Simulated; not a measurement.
# WB (doublet): correlated methods under varied settings

Aim: run WB (doublet) at one geometry under a spread of methods and options, and see what each costs and gives.

Program: an electronic-structure code, Gaussian basis. Level of theory: the settings change from run to run. These are calculated values, not measurements.

17 further runs of the same task are left out: 5 for a known fault of the program, 4 that didn't finish, 8 set aside as unsound or not needed. Runs told in other sessions of the task aren't counted.

## (1) The geometry

The geometry is a PBE0/def2-TZVP stationary point (not a proven minimum). No spin-orbit coupling is included. Elements past krypton take def2 core potentials.

2 atoms, charge 0, spin multiplicity 2.

Atoms are counted from 1 here; the program's logs count them from 0.

Bond lengths: W1–B2 1.852 Å.

Coordinates:

```tsv
atom	x (Å)	y (Å)	z (Å)
W1	0.0000	0.0000	0.0000
B2	0.0000	0.0000	1.8519
```

## (2) CISD/def2-SVP

in.yaml reads:

```yaml
crystal:
  periodic: [false, false, false]
  atoms:
    - {symbol: W, position_ang: [0.000000, 0.000000, 0.000000]}
    - {symbol: B, position_ang: [0.000000, 0.000000, 1.851934]}
basis:
  gaussian: {orbitals: def2-SVP}
magnetization: {spin_polarized: false, initial_magnetization: 1}
correlation: {active_space: {ras: {orbitals: [4, 1, 36], electrons: 9, max_holes: 2, max_particles: 2}, fixed_orbitals: true}}
scf: {lower_state_search: off}
```

Started as:

```console
$ dft run in.yaml --threads 1 --pin off --events-out ev --progress --plain --max-ram 2393MiB
```

The log of the run:

```text
Functional definition: HF
  name "HF"
  cite "Fock, Z. Phys. 61, 126 (1930) doi:10.1007/BF01340294"
  parent pbe
  exchange = exact_x
  correlation = 0
these checks for a lower state are left out or cut short: stability, starts, cluster_reference, orbital_swaps, neighbouring_geometries, increment
463 factors; integrals over basis functions are off by at most 7.9e-4 eV
mean field evaluation 1: about -2467.1179 eV, gradient 2.7e1 eV
mean field evaluation 2: about -2467.2208 eV, gradient 2.6e1 eV
mean field evaluation 4: about -2469.4167 eV, gradient 3.1e0 eV
mean field evaluation 8: about -2469.5915 eV, gradient 1.2e0 eV
mean field evaluation 16: about -2469.6604 eV, gradient 1.6e-5 eV
mean field -2469.66036000 eV, -90.7583442343 hartree, gradient 2.4e-6 eV, S^2 0.750000; 0 other end points of the search recorded, 0 dependent functions left out
reference -2469.66036000 eV, -90.7583442343 hartree; 10, 9 occupied and 36, 37 virtual orbitals, 463 factors
state -2475.55501263 eV, -90.9749687228 hartree
Total energy: -2475.55501263 eV, -90.9749687228 hartree
Checks for a lower state left out: stability, starts, cluster_reference, orbital_swaps, neighbouring_geometries, increment
```

Run time: 1.9 s. Hardware: 1 thread of AMD EPYC 9B14, shared host.

From the report: 14,443 determinants.

## (3) HF (ROHF)/def2-SVP

in.yaml reads:

```yaml
crystal:
  periodic: [false, false, false]
  atoms:
    - {symbol: W, position_ang: [0.000000, 0.000000, 0.000000]}
    - {symbol: B, position_ang: [0.000000, 0.000000, 1.851934]}
basis:
  gaussian: {orbitals: def2-SVP}
magnetization: {spin_polarized: false, initial_magnetization: 1}
hamiltonian: {xc: hf}
output: {forces: true, orbitals: {seedname: orbitals}}
```

Launched as before.

The log of the run:

```text
Functional definition: HF
  name "HF"
  cite "Fock, Z. Phys. 61, 126 (1930) doi:10.1007/BF01340294"
  parent pbe
  exchange = exact_x
  correlation = 0
463 factors; integrals over basis functions are off by at most 7.9e-4 eV
mean field evaluation 1: about -2467.1179 eV, gradient 2.7e1 eV
mean field evaluation 2: about -2467.2208 eV, gradient 2.6e1 eV
mean field evaluation 4: about -2469.4167 eV, gradient 3.1e0 eV
mean field evaluation 8: about -2469.5915 eV, gradient 1.2e0 eV
mean field evaluation 16: about -2469.6604 eV, gradient 1.9e-5 eV
mean field evaluation 32: about -2469.0724 eV, gradient 4.8e-1 eV
mean field evaluation 64: about -2465.3873 eV, gradient 2.0e1 eV
mean field evaluation 96: about -2469.5583 eV, gradient 1.6e0 eV
mean field evaluation 128: about -2465.0696 eV, gradient 3.3e1 eV
mean field evaluation 160: about -2468.4513 eV, gradient 8.9e-1 eV
mean field evaluation 192: about -2468.2467 eV, gradient 1.5e-1 eV
mean field evaluation 224: about -2467.9065 eV, gradient 1.2e0 eV
mean field evaluation 256: about -2468.6379 eV, gradient 8.6e0 eV
mean field evaluation 288: about -2468.1224 eV, gradient 2.2e-1 eV
mean field evaluation 320: about -2467.9042 eV, gradient 2.5e-1 eV
mean field evaluation 352: about -2469.6523 eV, gradient 5.4e-1 eV
mean field evaluation 384: about -2468.4449 eV, gradient 1.3e0 eV
mean field -2469.66036000 eV, -90.7583442343 hartree, gradient 6.6e-6 eV, S^2 0.750000; 4 other end points of the search recorded, 0 dependent functions left out
the calculation of the forces begins
reference -2469.66036000 eV, -90.7583442343 hartree; 10, 9 occupied and 36, 37 virtual orbitals, 463 factors
Total energy: -2469.66036000 eV, -90.7583442343 hartree
Atom 0 at     0.000000     0.000000     0.000000 Å, force     0.000000    -0.000000     0.025980 eV/Å
Atom 1 at     0.000000     0.000000     1.851934 Å, force    -0.000000     0.000000    -0.025980 eV/Å
Dipole moment:     0.000000     0.000000    -0.519365 e Å
```

It took 1.2 s on 1 thread of AMD EPYC 9B14, shared host.

## (4) CISD/def2-TZVP

in.yaml reads:

```yaml
crystal:
  periodic: [false, false, false]
  atoms:
    - {symbol: W, position_ang: [0.000000, 0.000000, 0.000000]}
    - {symbol: B, position_ang: [0.000000, 0.000000, 1.851934]}
basis:
  gaussian: {orbitals: def2-TZVP}
magnetization: {spin_polarized: false, initial_magnetization: 1}
correlation: {active_space: {ras: {orbitals: [4, 1, 61], electrons: 9, max_holes: 2, max_particles: 2}, fixed_orbitals: true}}
scf: {lower_state_search: full}
```

Launched as before.

The log of the run:

```text
Functional definition: HF
  name "HF"
  cite "Fock, Z. Phys. 61, 126 (1930) doi:10.1007/BF01340294"
  parent pbe
  exchange = exact_x
  correlation = 0
568 factors; integrals over basis functions are off by at most 5.9e-4 eV
mean field evaluation 1: about -2467.8881 eV, gradient 3.0e1 eV
mean field evaluation 2: about -2467.8978 eV, gradient 3.0e1 eV
mean field evaluation 4: about -2470.4888 eV, gradient 3.4e0 eV
mean field evaluation 8: about -2470.7262 eV, gradient 7.7e-1 eV
mean field evaluation 16: about -2467.5071 eV, gradient 7.0e0 eV
mean field evaluation 32: about -2469.7526 eV, gradient 2.3e-6 eV
mean field evaluation 64: about -2470.7488 eV, gradient 2.8e-2 eV
mean field evaluation 96: about -2470.7486 eV, gradient 9.0e-2 eV
mean field evaluation 128: about -2469.2031 eV, gradient 2.6e-1 eV
mean field evaluation 160: about -2470.7432 eV, gradient 5.2e-1 eV
mean field evaluation 192: about -2469.3559 eV, gradient 1.8e0 eV
mean field evaluation 224: about -2469.3829 eV, gradient 5.5e-1 eV
mean field evaluation 256: about -2414.2879 eV, gradient 7.0e2 eV
mean field evaluation 288: about -2456.6869 eV, gradient 6.3e1 eV
mean field evaluation 320: about -2469.6538 eV, gradient 7.2e-4 eV
mean field evaluation 352: about -2469.6472 eV, gradient 2.6e-1 eV
mean field evaluation 384: about -2470.7359 eV, gradient 6.7e-1 eV
mean field -2470.74884203 eV, -90.7983452110 hartree, gradient 7.8e-6 eV, S^2 0.750000; 21 other end points of the search recorded, 0 dependent functions left out
reference -2470.74884203 eV, -90.7983452110 hartree; 10, 9 occupied and 61, 62 virtual orbitals, 568 factors
state -2477.21250456 eV, -91.0358804278 hartree
Total energy: -2477.21250456 eV, -91.0358804278 hartree
```

Run time: 9.5 s. Hardware: 1 thread of AMD EPYC 9B14, shared host.

From the report: 41,005 determinants.

## (5) The runs in one table

```tsv
level	correlated	functions	energy (eV)	time
CISD/def2-SVP	outside noble gas	46	-2475.5550	1.9 s
HF (ROHF)/def2-SVP		46	-2469.6604	1.2 s
CISD/def2-TZVP	outside noble gas	71	-2477.2125	9.5 s
```

## (6) Outcome

| quantity | value |
| --- | --- |
| runs | 3 |
| quickest | HF (ROHF)/def2-SVP, 1.2 s |
| slowest | CISD/def2-TZVP, 9.5 s |

**Reading.** Total energies in different bases, with other cores or another treatment of relativity can't be set against each other. CISD/def2-TZVP took 8 times as long as HF (ROHF)/def2-SVP; the jobs differ in more than the method.
